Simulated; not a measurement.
# SrFe2As2: single point, part 2 of 4

Aim: for SrFe2As2, 5 runs in a chain (single point).

DFT PBE, scalar-relativistic, plane waves, PAW. The steps go on from the part before.

**4. Single point**

input.yaml reads:

```yaml
crystal:
  lattice:
    - [5.53, 0.0, 0.0]
    - [0.0, 5.465, 0.0]
    - [2.765, 0.0, 6.1065]
  atoms:
    - { symbol: Sr, position: [0.0, 0.0, 0.0] }
    - { symbol: Sr, position: [0.5, 0.5, 0.0] }
    - { symbol: Fe, position: [0.0, 0.25, 0.5], spin: 2.0 }
    - { symbol: Fe, position: [0.5, 0.75, 0.5], spin: -2.0 }
    - { symbol: Fe, position: [0.5, 0.25, 0.5], spin: -2.0 }
    - { symbol: Fe, position: [0.0, 0.75, 0.5], spin: 2.0 }
    - { symbol: As, position: [0.65, 0.0, 0.7] }
    - { symbol: As, position: [0.15, 0.5, 0.7] }
    - { symbol: As, position: [0.35, 0.0, 0.3] }
    - { symbol: As, position: [0.85, 0.5, 0.3] }
magnetization:
  spin_polarized: true
scf:
  occupations: { method: gaussian, width: 0.05 }
output:
  forces: true
  stress: true
  populations: true
hamiltonian:
  xc: pbe
kpoints:
  mp_grid: { grid: [8, 8, 6] }
```

Launch:

```
$ dft run input.yaml --threads 4 --pin off --max-ram 8192MiB --backend cpu --events-out ev --progress --plain --runs-dir out
```

Output:

```text
Warning: crystal.symmetry: narrowed to the stabiliser of the k-point mesh — unitary ops 8 → 4; excluded 4 operations that carry a point of the 8×8×6 mesh (shift [0, 0, 0]) off the mesh (the run samples exactly the mesh kpoints.mp_grid names, as under crystal.symmetry.detect: false, and its converged state has the mesh's symmetry, not the crystal's; ε∞, the Born charges and the force constants of a linear response (`dielectric:` by the response, `phonons.method: dfpt`) are averaged over those of the crystal's operations that the state keeps within a tolerance, where `mesh_tensors`, `unaveraged_element` or `gamma_mean_max_change_ev_ang2` stands beside them; a row that `dielectric.field_direction` solves alone is averaged likewise, with nothing beside; a Γ-centred mesh of equal divisions is mapped onto itself by every operation and keeps the whole group, as does a half-shifted one under kpoints.further_shifts: images)
Warning: RAYON_NUM_THREADS=4 ignored (pool sized by the plan → 4); use --threads N
Engine: dft, aarch64-unknown-linux-gnu
Pseudopotentials: kind: paw
Pseudopotential: Sr, paw, valence charge 10, recommended cutoff 420 eV (normal), Sr.paw
Pseudopotential: Fe, paw, valence charge 16, recommended cutoff 420 eV (normal), Fe.paw
Pseudopotential: As, paw, valence charge 15, recommended cutoff 420 eV (normal), As.paw
Functional definition: PBE
  parameter kappa = 0.804
  parameter beta = 0.06672455060314922
  exchange = pbe_x(kappa = kappa, mu = beta*pi^2/3)
  correlation = pbe_c(beta = beta)
Crystal: 10 atoms, lattice volume = 184.547 Å³
Basis set: ecut = 420 eV, 3611 PW (Γ), exchange–correlation on 80×80×90 points (8 copies of the dense FFT grid, shifted against one another)
Bands: 92, of which v1, the nominal top of the filled ones, is band 72 counted from 1 (71 counted from 0)
Symmetry: 4 space group operations
k-points: 130 of 384
Non-local potential: Sr, projectors of the file, l = 0: 3, l = 1: 2, l = 2: 2
Non-local potential: Fe, projectors of the file, l = 0: 3, l = 1: 2, l = 2: 3, l = 3: 1
Non-local potential: As, projectors of the file, l = 0: 2, l = 1: 2, l = 2: 3, l = 3: 1
PAW form: soft (Blöchl's): semilocal exchange-correlation on the pseudo side does not see the compensation charge
PAW one-centre angular grid: Sr, 110 points (default); XC on 64 Gauss nodes
PAW one-centre angular grid: Fe, 590 points (default); XC on 64 Gauss nodes
PAW one-centre angular grid: As, 590 points (default); XC on 64 Gauss nodes
Initial density: superposition of atomic densities (chi_scale 0.1, normalization cell, long waves kept (reshape's long-wave potential 0.03 eV rms))
Starting moments: Σ|m| = 8 μB on 4 of 10 sites
Initial wavefunctions: pseudopotential atomic-orbital guess
Functional: x = pbe(κ = 0.804, μ = 0.2195149727645171), c = pbe(β = 0.06672455060314922)
SCF iter   1: F=—  HF=-44435.929074 eV  |F-HF|=—  |Δ(HF+E_count)|=         —  Δρ=2.36e-2 (↑2.36e-2 ↓2.36e-2)  dr2=4.64e0  dr2_m=7.61e-2  M=0.000 μB ∫|m|=7.764 μB  β_m=0.30  ethr=3.10e-3  ⟨swp⟩=6.6  Hψ=48201  notcnv=0  defer=417
Mixer restart at iter 1: flushing history
preconditioner: auto → Kerker (q_TF=auto, 2.618 Å⁻¹)  [metal: Δε(μ)=0.003 eV  Ē_g=9.403 eV  σ=0.050 eV  W_gap=0.03  n_scr=62 (ndim 8)  ℏωp=22.5 eV  f_vac=0.000  D(μ)=5.23/eV (n_scr^D=34)]
spin=Collinear: Kerker preconditioning applied to the charge; magnetization (m = ρ↑ − ρ↓) channel mixes plain (no charge-response kernel on spin).
SCF iter   2: F=—  HF=-44436.438431 eV  |F-HF|=—  |Δ(HF+E_count)|=   5.09e-1  Δρ=1.67e-2 (↑1.67e-2 ↓1.67e-2)  dr2=2.44e0  dr2_m=4.92e-2  M=0.000 μB ∫|m|=7.579 μB  β_m=0.52  ethr=3.10e-3  ⟨swp⟩=2.0  Hψ=14729  notcnv=0  defer=1585
SCF iter   3: F=—  HF=-44439.187425 eV  |F-HF|=—  |Δ(HF+E_count)|=    2.75e0  Δρ=1.68e-2 (↑1.68e-2 ↓1.68e-2)  dr2=1.28e0  dr2_m=3.05e-1  M=0.000 μB ∫|m|=6.788 μB  β_m=0.76  ethr=1.69e-3  ⟨swp⟩=3.0  Hψ=16377  notcnv=0  defer=1588
SCF iter   4: F=—  HF=-44440.136139 eV  |F-HF|=—  |Δ(HF+E_count)|=   9.49e-1  Δρ=1.60e-2 (↑1.60e-2 ↓1.60e-2)  dr2=1.73e0  dr2_m=2.06e-1  M=0.000 μB ∫|m|=6.071 μB  β_m=0.28  ethr=8.87e-4  ⟨swp⟩=2.1  Hψ=14878  notcnv=0  defer=1585
SCF iter   5: F=—  HF=-44440.221682 eV  |F-HF|=—  |Δ(HF+E_count)|=   8.55e-2  Δρ=7.86e-3 (↑7.86e-3 ↓7.86e-3)  dr2=2.14e-1  dr2_m=5.13e-2  M=0.000 μB ∫|m|=5.712 μB  β_m=0.56  ethr=8.87e-4  ⟨swp⟩=2.3  Hψ=15429  notcnv=0  defer=1585
SCF iter   6: F=—  HF=-44440.268401 eV  |F-HF|=—  |Δ(HF+E_count)|=   4.67e-2  Δρ=3.12e-3 (↑3.12e-3 ↓3.12e-3)  dr2=5.94e-2  dr2_m=2.29e-3  M=0.000 μB ∫|m|=5.146 μB  β_m=0.78  ethr=1.49e-4  ⟨swp⟩=2.9  Hψ=22959  notcnv=0  defer=1582
SCF iter   7: F=—  HF=-44440.252592 eV  |F-HF|=—  |Δ(HF+E_count)|=   1.58e-2  Δρ=2.00e-3 (↑2.00e-3 ↓2.00e-3)  dr2=4.12e-2  dr2_m=2.04e-4  M=0.000 μB ∫|m|=5.246 μB  β_m=0.74  ethr=4.13e-5  ⟨swp⟩=2.0  Hψ=16035  notcnv=0  defer=1582
SCF iter   8: F=—  HF=-44440.253178 eV  |F-HF|=—  |Δ(HF+E_count)|=   5.86e-4  Δρ=1.23e-3 (↑1.23e-3 ↓1.23e-3)  dr2=9.28e-3  dr2_m=1.22e-3  M=0.000 μB ∫|m|=5.214 μB  β_m=0.87  ethr=2.86e-5  ⟨swp⟩=2.0  Hψ=14523  notcnv=0  defer=1582
SCF iter   9: F=—  HF=-44440.252482 eV  |F-HF|=—  |Δ(HF+E_count)|=   6.96e-4  Δρ=6.43e-4 (↑6.43e-4 ↓6.43e-4)  dr2=5.12e-4  dr2_m=6.49e-4  M=0.000 μB ∫|m|=5.287 μB  β_m=0.93  ethr=6.45e-6  ⟨swp⟩=2.0  Hψ=13197  notcnv=0  defer=1582
SCF iter  10: F=—  HF=-44440.252411 eV  |F-HF|=—  |Δ(HF+E_count)|=   7.09e-5  Δρ=2.46e-4 (↑2.46e-4 ↓2.46e-4)  dr2=2.67e-5  dr2_m=9.57e-5  M=0.000 μB ∫|m|=5.362 μB  β_m=0.97  ethr=3.56e-7  ⟨swp⟩=2.0  Hψ=19313  notcnv=0  defer=1582
SCF iter  11: F=—  HF=-44440.252401 eV  |F-HF|=—  |Δ(HF+E_count)|=   9.94e-6  Δρ=6.50e-5 (↑6.50e-5 ↓6.50e-5)  dr2=1.58e-5  dr2_m=5.03e-6  M=0.000 μB ∫|m|=5.388 μB  β_m=0.98  ethr=1.85e-8  ⟨swp⟩=2.0  Hψ=21107  notcnv=0  defer=1582
SCF iter  12: F=—  HF=-44440.252406 eV  |F-HF|=—  |Δ(HF+E_count)|=   5.03e-6  Δρ=2.79e-5 (↑2.79e-5 ↓2.79e-5)  dr2=4.38e-6  dr2_m=5.37e-7  M=0.000 μB ∫|m|=5.394 μB  β_m=0.99  ethr=1.10e-8  ⟨swp⟩=2.0  Hψ=15022  notcnv=0  defer=1582
SCF iter  13: F=—  HF=-44440.252407 eV  |F-HF|=—  |Δ(HF+E_count)|=   2.15e-7  Δρ=1.70e-5 (↑1.70e-5 ↓1.70e-5)  dr2=1.91e-6  dr2_m=2.26e-9  M=0.000 μB ∫|m|=5.396 μB  β_m=0.83  ethr=3.04e-9  ⟨swp⟩=2.0  Hψ=20713  notcnv=0  defer=1582
SCF iter  14: F=—  HF=-44440.252406 eV  |F-HF|=—  |Δ(HF+E_count)|=   1.93e-7  Δρ=4.97e-6 (↑4.97e-6 ↓4.97e-6)  dr2=1.55e-7  dr2_m=1.02e-8  M=0.000 μB ∫|m|=5.396 μB  β_m=0.92  ethr=1.32e-9  ⟨swp⟩=2.0  Hψ=13686  notcnv=0  defer=1582
SCF iter  15: F=—  HF=-44440.252406 eV  |F-HF|=—  |Δ(HF+E_count)|=   4.27e-9  Δρ=5.66e-7 (↑5.66e-7 ↓5.66e-7)  dr2=2.32e-9  dr2_m=1.58e-10  M=0.000 μB ∫|m|=5.396 μB  β_m=0.96  ethr=1.08e-10  ⟨swp⟩=2.0  Hψ=14765  notcnv=0  defer=1582
SCF iter  16: F=-44440.252406 eV  HF=-44440.252406 eV  |F-HF|=8.73e-11  |Δ(HF+E_count)|=  2.33e-10  Δρ=1.38e-7 (↑1.38e-7 ↓1.38e-7)  dr2=2.23e-10  dr2_m=8.47e-12  M=0.000 μB ∫|m|=5.396 μB  ethr=1.61e-12  ⟨swp⟩=9.2  Hψ=52127  notcnv=0
SCF 1 converged in 16 iterations: F = -44440.252406 eV  dr2 = 2.23e-10
SCF converged after 16 iterations
Magnetization: 0.0000 μB (72.0000 up, 72.0000 down)
Absolute magnetization: 5.4066 μB (∫|ρ↑−ρ↓|, with the PAW one-centre terms)
Spin contamination: 1.7674 ħ² per cell (⟨S²⟩ above its minimum at these occupations)
Per-site moments (μB) at R_I (Å): [(-2.0448782612696113e-5, 1.3570307769960315), (2.0448782612696113e-5, 1.3570307769960315), (1.1634727912540679, 0.94691160768529), (-1.1634727912540679, 0.94691160768529), (-1.1634727912540679, 0.94691160768529), (1.1634727912540679, 0.94691160768529), (0.00010431567104231119, 0.9469116076852901), (-0.00010431567104230991, 0.94691160768529), (0.00010431567104241412, 0.94691160768529), (-0.00010431567104231363, 0.9469116076852901)]
Free energy (F): -44440.252406 eV
Harris-Foulkes:  -44440.252406 eV  (|F-HF|=8.73e-11)
Internal energy: -44440.249265 eV  (E = F + TS)
E sigma→0 (E₀):  -44440.250836 eV
Entropy (-TS):   -0.003141 eV (-0.314 meV/atom)
Fermi energy:    13.055613 eV
--- Per-component energies (eV) ---
  E_band       = -2078.353898
  E_kinetic    = 2333.113422
  E_local      = -22928.022028  (includes V_loc(G=0)·N_el)
  E_nonlocal   = -1403.770437
  E_hartree    = 10768.739558
  E_xc         = -1142.961950
  E_vxc        = -1259.408147  (∫ρ·V_xc dr)
  E_paw        = -18200.351799  (= ΣΔE_a)
  E_vpaw       = -357.749140  (= ΣTr[D̂ρ^β])
  E_aug_tail   = 0.003641  (compensation charges beyond the density's cutoff)
  E_ewald      = -13866.999673
  E_smearing   = -0.003141  (= −TS)
  E_closure    = -0.000000  (closes the sum)
  Σ components = -44440.252406   (vs F -44440.252406, Δ=0.00e0)
--- Forces (eV/Å), atoms counted from 1 ---
  atom   1  Sr     0.00000000     0.00000000     0.00000000
  atom   2  Sr     0.00000000     0.00000000     0.00000000
  atom   3  Fe     0.00000000     0.00014958     0.00000000
  atom   4  Fe     0.00000000     0.00014958     0.00000000
  atom   5  Fe     0.00000000    -0.00014958     0.00000000
  atom   6  Fe     0.00000000    -0.00014958     0.00000000
  atom   7  As    -0.00109862     0.00000000     1.00152954
  atom   8  As    -0.00109862     0.00000000     1.00152954
  atom   9  As     0.00109862     0.00000000    -1.00152954
  atom  10  As     0.00109862     0.00000000    -1.00152954
  max |Σ_I F_I| component: 2.22e-16 eV/Å
--- Stress (GPa, compression-positive) ---
        4.295141       0.000000       0.000860
        0.000000       3.669827       0.000000
        0.000860       0.000000       2.267201
  P = ⅓ Tr σ = 3.4107 GPa (34.107 kbar)
--- Band table (eV; the first three rows and the last of 260) ---
  k-point 0 ↑: bands = ["-74.3594", "-74.3499", "-73.0031", "-72.9931", "-40.6031", "-40.4997", "-40.4966", "-40.4857", "-40.3239", "-40.3133", "-39.2731", "-39.1880", "-39.1765", "-39.1620", "-38.9929", "-38.9815", "-22.7612", "-22.7292", "-22.4924", "-22.4920", "-22.4892", "-22.4882", "-22.4880", "-22.4874", "-22.4870", "-22.4868", "-22.4814", "-22.4777", "-22.4768", "-22.4768", "-22.4742", "-22.4732", "-22.4726", "-22.4722", "-22.4642", "-22.4630", "-22.4620", "-22.4604", "-4.9784", "-4.9753", "-4.7906", "-4.7294", "-4.7211", "-4.6818", "0.1914", "1.8734", "2.0605", "2.1346", "7.2730", "7.4199", "7.4828", "8.9264", "9.3382", "9.4145", "9.4292", "9.5314", "9.7196", "10.1348", "10.1452", "10.3101", "10.8163", "10.8508", "11.0903", "11.0908", "11.8296", "11.8333", "12.0981", "12.1239", "12.2578", "12.2831", "12.5366", "12.9253", "13.0875", "13.3267", "13.3585", "13.8086", "13.8454", "14.0886", "15.5738", "15.6981", "15.7620", "16.1752", "16.4697", "17.3420", "17.4249", "17.6900", "17.7393", "18.0330", "18.1508", "18.3017", "18.3278", "18.5297"]
  k-point 1 ↑: bands = ["-74.3594", "-74.3499", "-73.0031", "-72.9931", "-40.6031", "-40.4997", "-40.4966", "-40.4857", "-40.3239", "-40.3133", "-39.2731", "-39.1880", "-39.1765", "-39.1620", "-38.9929", "-38.9815", "-22.7612", "-22.7292", "-22.4925", "-22.4918", "-22.4891", "-22.4884", "-22.4878", "-22.4875", "-22.4872", "-22.4866", "-22.4814", "-22.4777", "-22.4768", "-22.4768", "-22.4742", "-22.4734", "-22.4726", "-22.4720", "-22.4642", "-22.4632", "-22.4620", "-22.4603", "-4.9779", "-4.9758", "-4.7963", "-4.7294", "-4.7211", "-4.6818", "0.2644", "1.8673", "1.9526", "2.1411", "7.3105", "7.4371", "7.5483", "8.9001", "9.3183", "9.4088", "9.4378", "9.5931", "9.6637", "10.1431", "10.1625", "10.3131", "10.5992", "11.0545", "11.0700", "11.1141", "11.8211", "11.8624", "12.1117", "12.1424", "12.1707", "12.2515", "12.5352", "12.9734", "13.1005", "13.3146", "13.3786", "13.8384", "13.9594", "14.1204", "15.0472", "15.6795", "15.7298", "16.0122", "16.7368", "17.4417", "17.5433", "17.6697", "17.7865", "18.0668", "18.1007", "18.2649", "18.3568", "18.3727"]
  k-point 2 ↑: bands = ["-74.3594", "-74.3499", "-73.0031", "-72.9931", "-40.6031", "-40.4997", "-40.4966", "-40.4857", "-40.3239", "-40.3133", "-39.2731", "-39.1880", "-39.1765", "-39.1620", "-38.9929", "-38.9815", "-22.7611", "-22.7292", "-22.4927", "-22.4916", "-22.4888", "-22.4886", "-22.4878", "-22.4875", "-22.4874", "-22.4865", "-22.4814", "-22.4777", "-22.4768", "-22.4767", "-22.4743", "-22.4736", "-22.4725", "-22.4716", "-22.4641", "-22.4635", "-22.4620", "-22.4601", "-4.9770", "-4.9768", "-4.8077", "-4.7293", "-4.7210", "-4.6817", "0.4404", "1.7116", "1.8550", "2.1547", "7.3527", "7.3906", "7.7948", "8.8832", "9.2860", "9.3712", "9.4199", "9.5452", "9.7095", "10.1660", "10.1936", "10.3185", "10.6103", "11.0297", "11.0639", "11.1779", "11.8074", "11.9271", "12.0306", "12.0625", "12.1393", "12.3638", "12.5322", "13.0686", "13.1292", "13.3029", "13.4233", "13.6755", "14.0286", "14.0919", "14.3845", "15.6177", "15.6524", "16.2198", "16.8189", "17.5364", "17.5467", "17.7203", "17.8918", "18.1045", "18.1734", "18.5094", "18.6248", "18.6941"]
  k-point 129 ↓: bands = ["-74.3546", "-74.3546", "-72.9981", "-72.9981", "-40.5515", "-40.5515", "-40.4895", "-40.4895", "-40.3185", "-40.3185", "-39.2177", "-39.2177", "-39.1841", "-39.1841", "-38.9872", "-38.9872", "-22.7461", "-22.7460", "-22.4904", "-22.4897", "-22.4885", "-22.4883", "-22.4878", "-22.4876", "-22.4871", "-22.4864", "-22.4785", "-22.4784", "-22.4776", "-22.4773", "-22.4739", "-22.4739", "-22.4722", "-22.4721", "-22.4634", "-22.4633", "-22.4632", "-22.4630", "-5.0588", "-5.0587", "-4.7275", "-4.7274", "-4.6930", "-4.6930", "1.5301", "1.5373", "1.5669", "1.5753", "7.6196", "7.6332", "7.9920", "8.0142", "9.3644", "9.4708", "9.5234", "9.6328", "9.6516", "9.7494", "9.7864", "9.7973", "11.2103", "11.2576", "11.3695", "11.4610", "11.7798", "11.7885", "11.8891", "11.8907", "12.1332", "12.2694", "12.2968", "12.4202", "13.6421", "13.9642", "14.1872", "14.2041", "14.3380", "14.3405", "15.1489", "15.3350", "15.8754", "15.9915", "16.5450", "16.5753", "16.9329", "16.9941", "17.7430", "17.7868", "18.2233", "18.2546", "18.4594", "18.5628"]
--- Löwdin populations: 10 sites ---
  site symbol       q [e]    m [muB]
     0     Sr      8.4067     0.0000
     1     Sr      8.4067    -0.0000
     2     Fe     15.7101     1.2068
     3     Fe     15.7101    -1.2068
     4     Fe     15.7101    -1.2068
     5     Fe     15.7101     1.2068
     6     As     15.6633     0.0002
     7     As     15.6633    -0.0002
     8     As     15.6633     0.0002
     9     As     15.6633    -0.0002
  spilling = 0.011755 (of n_electrons = 144.000000)
```

It took 99 s on 4 threads of Arm Neoverse V2, shared host; peak memory 2.6 GiB.

By site:

| atom | moment in the atom's sphere (μB) | Löwdin electrons |
| --- | --- | --- |
| Sr1 | 0.00 | 8.41 |
| Sr2 | 0.00 | 8.41 |
| Fe3 | 1.16 | 15.71 |
| Fe4 | -1.16 | 15.71 |
| Fe5 | -1.16 | 15.71 |
| Fe6 | 1.16 | 15.71 |
| As7 | 0.00 | 15.66 |
| As8 | 0.00 | 15.66 |
| As9 | 0.00 | 15.66 |
| As10 | 0.00 | 15.66 |

The Löwdin counts miss 1.69 of the 144 electrons, which the atomic orbitals do not span, so they are no charges.

(Continued in part 3 of 4.)
